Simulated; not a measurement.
# Al3GaN4: rattled cells, part 2 of 2

Aim: for Al3GaN4, compute energies and forces of randomly disturbed cells.

DFT r2SCAN, scalar-relativistic, plane waves, PAW. The steps go on from the part before.

### Step 7. Point rms move = 0.227 Å

input.yaml reads:

```yaml
crystal:
  lattice:
    - [5.0677873245, -0.0835763037, -0.0290543936]
    - [-0.0518400148, 3.1130818468, 0.0423822414]
    - [-0.034579753, 0.073433258, 5.6291363204]
  atoms:
    - { symbol: Al, position: [0.470172282, 0.4528026953, 0.1958108539] }
    - { symbol: Al, position: [-0.005617261, 0.4490169435, 0.8638891873] }
    - { symbol: Al, position: [-0.0150804402, 0.0202919154, 0.3514017844] }
    - { symbol: Ga, position: [0.5449953741, 0.037316233, 0.6200134002] }
    - { symbol: "N", position: [0.1147722914, 0.06181333, 0.6664679941] }
    - { symbol: "N", position: [0.1315485181, 0.5001247589, 0.1449096581] }
    - { symbol: "N", position: [0.5906372694, 0.4749962754, 0.8135066169] }
    - { symbol: "N", position: [0.652170966, 0.0036378485, 0.3440015053] }
basis:
  ecutwfc: 500
kpoints:
  mp_grid: { grid: [6, 8, 4] }
hamiltonian:
  xc: r2scan
scf:
  occupations: { method: gaussian, width: 0.05 }
output:
  forces: true
  stress: true
  eigenvalues: true
```

The run is started by

```
dft run input.yaml --threads 2 --pin off --max-ram 5120MiB --backend cpu --events-out ev --progress --plain --runs-dir out
```

The log of the run:

```text
Warning: RAYON_NUM_THREADS=2 ignored (pool sized by the plan → 2); use --threads N
Engine: dft, aarch64-unknown-linux-gnu
Pseudopotentials: kind: paw
Pseudopotential: Al, paw, valence charge 3, recommended cutoff 500 eV (meta_gga), Al.paw
Pseudopotential: Ga, paw, valence charge 13, recommended cutoff 500 eV (meta_gga), Ga.paw
Pseudopotential: N, paw, valence charge 5, recommended cutoff 500 eV (meta_gga), N.paw
Functional definition: r2SCAN
  parameter k0 = 0.174
  parameter k1 = 0.065
  parameter a1 = 4.9479
  exchange = r2scan_x(k0 = k0, k1 = k1, a1 = a1)
  correlation = r2scan_c
Crystal: 8 atoms, lattice volume = 88.765 Å³
Basis set: ecut = 500 eV, 2265 PW (Γ), exchange–correlation on 160×96×180 points (64 copies of the dense FFT grid, shifted against one another)
Bands: 29, of which v1, the nominal top of the filled ones, is band 21 counted from 1 (20 counted from 0)
Symmetry: 1 space group operations
Space group: P1 (ITA 1), of the structure as read, at distance tolerance 4.5e-5 Å
k-points: 100 of 192 (time reversal used)
Non-local potential: Al, projectors of the file, l = 0: 2, l = 1: 2, l = 2: 1
Non-local potential: Ga, projectors of the file, l = 0: 2, l = 1: 2, l = 2: 3, l = 3: 1
Non-local potential: N, projectors of the file, l = 0: 2, l = 1: 2, l = 2: 1
PAW form: soft (Blöchl's): semilocal exchange-correlation on the pseudo side does not see the compensation charge
PAW frozen core: Al, regenerated for the run's functional (the file was generated under x = pbe(κ = 0.804, μ = 0.2195149727645171), c = pbe(β = 0.06672455060314922))
PAW frozen core: Ga, regenerated for the run's functional (the file was generated under x = pbe(κ = 0.804, μ = 0.2195149727645171), c = pbe(β = 0.06672455060314922))
PAW frozen core: N, regenerated for the run's functional (the file was generated under x = pbe(κ = 0.804, μ = 0.2195149727645171), c = pbe(β = 0.06672455060314922))
PAW one-centre angular grid: Al, 302 points (default); XC on 160 Gauss nodes
PAW one-centre angular grid: Ga, 590 points (default); XC on 160 Gauss nodes
PAW one-centre angular grid: N, 302 points (default); XC on 160 Gauss nodes
Initial density: superposition of atomic densities (neutral atoms: chi_scale 0, normalization atom), corrected by the library's trained network
Initial wavefunctions: pseudopotential atomic-orbital guess
Functional: x = r2scan, c = r2scan; τ floored in thin density (d = 2e-4 eV/Å³)
SCF iter   1: F=—  HF=-6956.808149 eV  |F-HF|=—  |Δ(HF+E_count)|=         —  Δρ=9.74e-3  dr2=9.38e-2  dr2_τ=5.95e-1  ethr=1.77e-3  ⟨swp⟩=6.9  Hψ=15537  notcnv=0  defer=37
preconditioner: auto → Resta (q_TF=auto, 2.408 Å⁻¹)  ε∞=3.8  [insulator: Δε(μ)=2.207 eV  Ē_g=15.168 eV  σ=0.050 eV  W_gap=1.00  n_scr=20 (ndim 8)  ℏωp=25.5 eV  f_vac=0.000  D(μ)=0.00/eV (n_scr^D=0)  ε∞_Penn≈3.8]
SCF iter   2: F=—  HF=-6957.012160 eV  |F-HF|=—  |Δ(HF+E_count)|=   2.04e-1  Δρ=5.52e-3  dr2=2.39e-2  dr2_τ=9.49e-4  ethr=2.23e-4  ⟨swp⟩=2.6  Hψ=6431  notcnv=0  defer=282
SCF iter   3: F=—  HF=-6957.009567 eV  |F-HF|=—  |Δ(HF+E_count)|=   2.59e-3  Δρ=2.55e-3  dr2=3.53e-3  dr2_τ=2.58e-4  ethr=5.68e-5  ⟨swp⟩=2.0  Hψ=4894  notcnv=0  defer=182
automatic band count: iteration 3 solves 28 bands in place of 29: the levels show a gap, and the empty bands left out lie too high to hold charge; the band table lists the bands solved (type scf.n_extra_bands for more)
SCF iter   4: F=—  HF=-6957.008695 eV  |F-HF|=—  |Δ(HF+E_count)|=   8.72e-4  Δρ=5.32e-4  dr2=2.53e-4  dr2_τ=5.68e-5  ethr=8.42e-6  ⟨swp⟩=2.0  Hψ=4804  notcnv=0  defer=182
SCF iter   5: F=—  HF=-6957.008680 eV  |F-HF|=—  |Δ(HF+E_count)|=   1.46e-5  Δρ=2.28e-4  dr2=3.82e-5  dr2_τ=5.33e-6  ethr=6.02e-7  ⟨swp⟩=2.0  Hψ=4521  notcnv=0  defer=182
SCF iter   6: F=—  HF=-6957.008686 eV  |F-HF|=—  |Δ(HF+E_count)|=   5.96e-6  Δρ=8.78e-5  dr2=6.45e-6  dr2_τ=9.48e-7  ethr=9.10e-8  ⟨swp⟩=2.0  Hψ=4667  notcnv=0  defer=182
SCF iter   7: F=—  HF=-6957.008687 eV  |F-HF|=—  |Δ(HF+E_count)|=   9.07e-7  Δρ=1.64e-5  dr2=2.11e-7  dr2_τ=1.21e-8  ethr=1.54e-8  ⟨swp⟩=2.4  Hψ=4239  notcnv=0  defer=182
SCF iter   8: F=-6957.008687 eV  HF=-6957.008687 eV  |F-HF|=2.19e-8  |Δ(HF+E_count)|=   1.33e-7  Δρ=7.19e-6  dr2=4.23e-8  dr2_τ=5.49e-9  ethr=2.38e-10  ⟨swp⟩=9.3  Hψ=12171  notcnv=0
SCF 1 converged in 8 iterations: F = -6957.008687 eV  dr2 = 4.23e-8
SCF converged after 8 iterations
Free energy (F): -6957.008687 eV
Harris-Foulkes:  -6957.008687 eV  (|F-HF|=2.19e-8)
Internal energy: -6957.008687 eV  (E = F + TS)
E sigma→0 (E₀):  -6957.008687 eV
Fermi energy:    9.442315 eV
--- Per-component energies (eV) ---
  E_band       = -10.871983
  E_kinetic    = 727.724415
  E_local      = -3376.953504  (includes V_loc(G=0)·N_el)
  E_nonlocal   = 639.957113
  E_hartree    = 1495.262834
  E_xc         = -417.841444
  E_vxc        = -500.750462  (∫ρ·V_xc dr)
  E_paw        = -3942.423232  (= ΣΔE_a)
  E_vpaw       = -518.632979  (= ΣTr[D̂ρ^β])
  E_aug_tail   = 0.000030  (compensation charges beyond the density's cutoff)
  E_vtau       = 27.261592  (kinetic-family band-sum trace: ∫τ·v_τ [+ j·A + Jᵃ·Aᵃ] dr)
  E_ewald      = -2081.783248
  E_core_change = -0.951652  (= ΣΔE_core)
  E_smearing   = -0.000000  (= −TS)
  E_closure    = -0.000000  (closes the sum)
  Σ components = -6957.008687   (vs F -6957.008687, Δ=0.00e0)
--- Forces (eV/Å), atoms counted from 1 ---
  atom   1  Al     2.99400481     1.33686533    -3.37897086
  atom   2  Al    -1.20100340     2.21239196    -4.15177329
  atom   3  Al     5.19238344    -0.22006139    -0.04259786
  atom   4  Ga    -4.35806787    -2.37435267     8.47773686
  atom   5  N     -0.13689987    -2.40443243    -1.74566118
  atom   6  N     -1.87488597     0.36123831     4.77215280
  atom   7  N      2.78706411     2.58140827     3.42577765
  atom   8  N     -3.40258175    -1.49302710    -7.35666606
  max |Σ_I F_I| component: 3.03e-5 eV/Å
--- Stress (GPa, compression-positive) ---
       12.678133       1.245231      -0.535925
        1.245411       0.705405       6.276717
       -0.535831       6.276497      10.765008
  P = ⅓ Tr σ = 8.0495 GPa (80.495 kbar)
--- Band table (eV; the first three rows and the last of 100) ---
  k-point 0: bands = ["-10.1741", "-8.0324", "-7.3482", "-6.4760", "-6.0792", "-6.0084", "-5.8803", "-5.4034", "-4.5033", "0.4518", "1.1926", "2.2903", "3.9292", "4.0736", "4.5100", "6.0257", "6.1277", "6.9144", "7.4712", "7.9196", "8.3728", "10.5119", "12.8389", "13.3887", "13.6488", "15.0326", "15.9896", "17.3187"]
  k-point 1: bands = ["-10.1315", "-8.0381", "-7.3699", "-6.5564", "-6.0812", "-6.0207", "-5.8807", "-5.4267", "-4.5101", "0.5989", "1.5982", "2.6341", "3.1425", "4.4653", "4.8964", "5.3590", "6.0800", "6.1482", "7.3631", "7.9241", "8.3558", "11.3472", "13.2561", "13.4833", "14.2346", "14.9596", "15.8796", "17.0100"]
  k-point 2: bands = ["-10.0863", "-8.0500", "-7.3915", "-6.6333", "-6.0830", "-6.0294", "-5.8809", "-5.4418", "-4.5280", "0.7646", "2.2931", "2.5334", "3.1781", "4.5511", "4.6292", "5.1359", "5.3107", "6.0612", "7.2874", "7.9390", "8.3540", "12.4213", "12.9732", "13.9062", "14.8368", "15.0662", "15.7422", "16.6783"]
  k-point 99: bands = ["-9.4723", "-7.3307", "-7.2427", "-6.1495", "-6.0052", "-5.9358", "-5.4290", "-5.2840", "-4.3276", "0.5492", "1.0363", "1.3222", "2.4920", "3.8912", "4.3558", "4.6650", "5.2254", "5.9463", "6.1818", "6.9628", "7.5233", "11.6142", "12.0704", "12.8157", "13.3706", "15.1365", "16.1591", "16.2192"]
```

It took 30 s on 2 threads of Arm Neoverse V2, shared host; peak memory 0.62 GiB.

### Step 8. Point rms move = 0.286 Å

input.yaml reads:

```yaml
crystal:
  lattice:
    - [5.2525231583, 0.0239951631, 0.0184245588]
    - [0.0148843576, 3.1090561756, -0.0813686556]
    - [0.0162919593, -0.14089363, 5.2355347651]
  atoms:
    - { symbol: Al, position: [0.5334324016, 0.5366286091, 0.1798572957] }
    - { symbol: Al, position: [0.0381222073, 0.4631780939, 0.8336446216] }
    - { symbol: Al, position: [-0.0829809831, -0.0120723212, 0.3764119292] }
    - { symbol: Ga, position: [0.521496966, 0.0112758898, 0.6419309335] }
    - { symbol: "N", position: [0.116847187, 0.0623431624, 0.6450577314] }
    - { symbol: "N", position: [0.100972061, 0.4238660141, 0.1852072755] }
    - { symbol: "N", position: [0.6757158938, 0.5358437131, 0.8093478505] }
    - { symbol: "N", position: [0.5799932662, -0.0210631612, 0.3285433626] }
basis:
  ecutwfc: 500
kpoints:
  mp_grid: { grid: [6, 8, 4] }
hamiltonian:
  xc: r2scan
scf:
  occupations: { method: gaussian, width: 0.05 }
output:
  forces: true
  stress: true
  eigenvalues: true
```

The run is started by

```
dft run input.yaml --threads 2 --pin off --max-ram 5120MiB --backend cpu --events-out ev --progress --plain --runs-dir out
```

The log of the run:

```text
[... 41 lines left out ...]
SCF 1 converged in 8 iterations: F = -6954.965707 eV  dr2 = 4.06e-8
SCF converged after 8 iterations
Free energy (F): -6954.965707 eV
Harris-Foulkes:  -6954.965706 eV  (|F-HF|=8.60e-9)
Internal energy: -6954.965707 eV  (E = F + TS)
E sigma→0 (E₀):  -6954.965707 eV
Fermi energy:    9.672199 eV
--- Per-component energies (eV) ---
  E_band       = -3.631764
  E_kinetic    = 734.755481
  E_local      = -3287.250761  (includes V_loc(G=0)·N_el)
  E_nonlocal   = 643.345107
  E_hartree    = 1451.416830
  E_xc         = -419.383166
  E_vxc        = -502.811672  (∫ρ·V_xc dr)
  E_paw        = -3944.807792  (= ΣΔE_a)
  E_vpaw       = -521.842067  (= ΣTr[D̂ρ^β])
  E_aug_tail   = 0.000032  (compensation charges beyond the density's cutoff)
  E_vtau       = 27.336126  (kinetic-family band-sum trace: ∫τ·v_τ [+ j·A + Jᵃ·Aᵃ] dr)
  E_ewald      = -2132.089784
  E_core_change = -0.951652  (= ΣΔE_core)
  E_smearing   = -0.000000  (= −TS)
  E_closure    = -0.000000  (closes the sum)
  Σ components = -6954.965707   (vs F -6954.965707, Δ=0.00e0)
--- Forces (eV/Å), atoms counted from 1 ---
  atom   1  Al    -4.19269588    -8.38117137    -6.52450876
  atom   2  Al    -2.11174280     6.32732685     4.84098584
  atom   3  Al     7.24996242    -0.31981660    -4.08588079
  atom   4  Ga    -3.96786229     0.83006639     7.86486147
  atom   5  N      3.30133693    -6.96655550    -0.68588213
  atom   6  N     -1.02345445     1.53448425    -0.32964484
  atom   7  N     -2.40899201    -0.59665959     1.20539433
  atom   8  N      3.15341840     7.57241695    -2.28534767
  max |Σ_I F_I| component: 9.14e-5 eV/Å
--- Stress (GPa, compression-positive) ---
       -7.392033      -2.486949       1.463486
       -2.487029      28.148147      25.961471
        1.463338      25.961490      38.452270
  P = ⅓ Tr σ = 19.7361 GPa (197.361 kbar)
--- Band table (eV; the first three rows and the last of 100) ---
  k-point 0: bands = ["-10.4614", "-7.9633", "-7.0913", "-6.3565", "-6.3038", "-6.2724", "-5.7241", "-5.3958", "-4.6756", "0.5581", "0.7758", "3.4164", "3.5686", "3.6587", "5.7155", "6.4034", "6.7547", "7.4399", "7.5612", "8.5276", "8.8075", "10.4982", "13.0293", "13.7658", "14.6550", "15.5556", "16.7348", "18.2020"]
  k-point 1: bands = ["-10.4076", "-7.9557", "-7.0698", "-6.3574", "-6.3062", "-6.2722", "-5.8843", "-5.5179", "-4.6913", "0.7963", "1.2730", "2.9788", "3.6080", "4.1245", "5.5445", "6.3570", "6.4571", "7.2494", "7.5416", "7.8222", "8.8370", "11.3018", "13.0388", "14.0316", "15.0123", "15.7564", "16.4286", "17.8685"]
  k-point 2: bands = ["-10.3506", "-7.9487", "-7.0473", "-6.3586", "-6.3105", "-6.2717", "-6.1257", "-5.4715", "-4.7861", "1.1485", "1.6609", "2.8838", "3.6569", "4.5191", "5.1413", "5.8694", "6.3793", "7.0011", "7.4517", "7.6192", "8.8462", "12.4420", "12.6157", "14.4197", "15.1579", "15.8006", "16.1301", "17.6418"]
  k-point 99: bands = ["-9.7942", "-7.5330", "-6.5933", "-6.4491", "-6.2641", "-5.8634", "-5.7285", "-4.9702", "-4.3910", "0.2088", "0.3735", "2.3196", "2.5553", "4.4865", "4.7962", "5.5526", "6.0704", "6.4253", "6.8438", "7.3004", "7.6803", "11.9144", "12.2346", "12.7881", "13.7333", "15.6907", "16.4641", "16.8269"]
```

Wall time 26 s (2 threads of Arm Neoverse V2, shared host); peak memory 0.6 GiB.

### Step 9. The scan collected

All points in order; energies are free energies above the reference cell:

| rms move (Å) | ΔE (meV/atom) | largest force (eV/Å) | shortest distance (Å) | pressure (GPa) | gap on the mesh (eV) |
| --- | --- | --- | --- | --- | --- |
| 0.000 | 0.0 | 0.00 | 1.88 | 0.0 | 4.15 |
| 0.038 | 29.2 | 1.29 | 1.83 | -2.0 | 3.78 |
| 0.227 | 600.2 | 9.82 | 1.66 | 8.0 | 2.14 |
| 0.230 | 913.0 | 18.54 | 1.46 | 31.0 | 2.99 |
| 0.286 | 855.6 | 11.42 | 1.57 | 19.7 | 1.65 |
| 0.404 | 3712.7 | 103.84 | 1.11 | 79.6 | 0.11 |

### Step 10. Summary of results

What follows sums up all 2 parts.

| quantity | value |
| --- | --- |
| costliest cell | 3712.7 meV/atom at an rms move of 0.404 Å |

The cost runs from 29.2 to 3712.7 meV/atom. Energy over the square of the rms move lies between 10.5 and 22.8 eV/Å² per atom; a harmonic solid under isotropic random moves would keep it roughly constant, while strain and close contacts change it. The gap on the mesh stays between 0.11 and 4.15 eV. Where forces pass 15 eV/Å atoms stand far too close, the PAW spheres overlap strongly and those numbers are rough.
